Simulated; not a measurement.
# Ionisation of Si³⁺: one atom, several choices of exchange strength α

How much does the choice of exchange strength α matter for taking an electron from Si³⁺? Both Si³⁺ ([Ne] 3s1) and Si⁴⁺ ([Ne]) are run for each choice.

The numbers are computed with a radial shooting solver on a logarithmic mesh, Libxc functionals (scalar-relativistic Kohn-Sham, spin-polarised, spherical densities, finite nucleus; open shells are filled with parallel spins first), except any that are marked as measured or tabulated.

## (1) The system

| Property | Result |
| --- | --- |
| element | silicon (Z = 14) |
| charge | +3 |
| electrons | 11 |
| configuration | [Ne] 3s1 |
| ion | Si⁴⁺, [Ne] |
| choices | α = 0.619; α = 0.667; α = 0.757; α = 0.76; α = 0.767; α = 0.894; α = 0.983 |

Outer shells as boxes (Hund's rule):

Si³⁺
```
[Ne] core
3s [↑ ]
```

Si⁴⁺
```
[He] core
2s [↑↓]
2p [↑↓][↑↓][↑↓]
```

## (2) α = 0.619: Si³⁺

Input:

```text
Z 14
configuration [Ne] 3s1
relativity scalar-relativistic
functional xalpha 0.619
spin polarised
nucleus finite rms 3.1224 fm
c 137.035999084
```

## (3) α = 0.619: Si⁴⁺

Settings, as their differences from step 2:

```diff
@@ -1,3 +1,3 @@
 Z 14
-configuration [Ne] 3s1
+configuration [Ne]
 relativity scalar-relativistic
```

## (4) α = 0.667: Si³⁺

Input:

```text
Z 14
configuration [Ne] 3s1
relativity scalar-relativistic
functional xalpha 0.667
spin polarised
nucleus finite rms 3.1224 fm
c 137.035999084
```

## (5) α = 0.667: Si⁴⁺

Settings, as their differences from step 4:

```diff
@@ -1,3 +1,3 @@
 Z 14
-configuration [Ne] 3s1
+configuration [Ne]
 relativity scalar-relativistic
```

## (6) α = 0.757: Si³⁺

Input:

```text
Z 14
configuration [Ne] 3s1
relativity scalar-relativistic
functional xalpha 0.757
spin polarised
nucleus finite rms 3.1224 fm
c 137.035999084
```

## (7) α = 0.757: Si⁴⁺

Settings, as their differences from step 6:

```diff
@@ -1,3 +1,3 @@
 Z 14
-configuration [Ne] 3s1
+configuration [Ne]
 relativity scalar-relativistic
```

## (8) α = 0.76: Si³⁺

Input:

```text
Z 14
configuration [Ne] 3s1
relativity scalar-relativistic
functional xalpha 0.76
spin polarised
nucleus finite rms 3.1224 fm
c 137.035999084
```

## (9) α = 0.76: Si⁴⁺

Settings, as their differences from step 8:

```diff
@@ -1,3 +1,3 @@
 Z 14
-configuration [Ne] 3s1
+configuration [Ne]
 relativity scalar-relativistic
```

## (10) α = 0.767: Si³⁺

Input:

```text
Z 14
configuration [Ne] 3s1
relativity scalar-relativistic
functional xalpha 0.767
spin polarised
nucleus finite rms 3.1224 fm
c 137.035999084
```

## (11) α = 0.767: Si⁴⁺

Settings, as their differences from step 10:

```diff
@@ -1,3 +1,3 @@
 Z 14
-configuration [Ne] 3s1
+configuration [Ne]
 relativity scalar-relativistic
```

## (12) α = 0.894: Si³⁺

Input:

```text
Z 14
configuration [Ne] 3s1
relativity scalar-relativistic
functional xalpha 0.894
spin polarised
nucleus finite rms 3.1224 fm
c 137.035999084
```

## (13) α = 0.894: Si⁴⁺

Settings, as their differences from step 12:

```diff
@@ -1,3 +1,3 @@
 Z 14
-configuration [Ne] 3s1
+configuration [Ne]
 relativity scalar-relativistic
```

## (14) α = 0.983: Si³⁺

Input:

```text
Z 14
configuration [Ne] 3s1
relativity scalar-relativistic
functional xalpha 0.983
spin polarised
nucleus finite rms 3.1224 fm
c 137.035999084
```

## (15) α = 0.983: Si⁴⁺

Settings, as their differences from step 14:

```diff
@@ -1,3 +1,3 @@
 Z 14
-configuration [Ne] 3s1
+configuration [Ne]
 relativity scalar-relativistic
```

Before running it: what results should come out? Wanted: for each run, exchange strength α; E(Si³⁺); Δ-SCF; −ε(HOMO); <r> HOMO; error.

The runs gave:

| exchange strength α | E(Si³⁺) (hartree) | Δ-SCF (eV) | −ε(HOMO) (eV) | <r> HOMO (bohr) | error (eV) |
| --- | --- | --- | --- | --- | --- |
| α = 0.619 | -284.52621 | 44.184 | 39.009 | 1.860 | -0.96 |
| α = 0.667 | -285.80812 | 44.787 | 39.683 | 1.847 | -0.36 |
| α = 0.757 | -288.22363 | 45.927 | 40.961 | 1.822 | +0.79 |
| α = 0.76 | -288.30441 | 45.966 | 41.004 | 1.821 | +0.82 |
| α = 0.767 | -288.49298 | 46.055 | 41.104 | 1.819 | +0.91 |
| α = 0.894 | -291.93044 | 47.690 | 42.945 | 1.785 | +2.55 |
| α = 0.983 | -294.35783 | 48.852 | 44.258 | 1.763 | +3.71 |

In words: The NIST Atomic Spectra Database lists 45.142 eV (measured). The smallest miss is that of α = 0.667 (-0.36 eV), the largest that of α = 0.983 (+3.71 eV). The ionisation energies span 4.67 eV, the total energies of Si³⁺ 268 eV: most of the change in the total cancels in the difference. α = 2/3 is LDA exchange; there is no correlation term. The tabulated value is met near α = 0.70.

**Sources of the measured values.**

NIST Atomic Spectra Database reports: ionisation energy of Si³⁺ 45.1418 eV.

Time and hardware: 14 timed runs behind this took 0.05 to 0.08 s of wall time each (median 0.06 s), on one thread (processor not recorded).
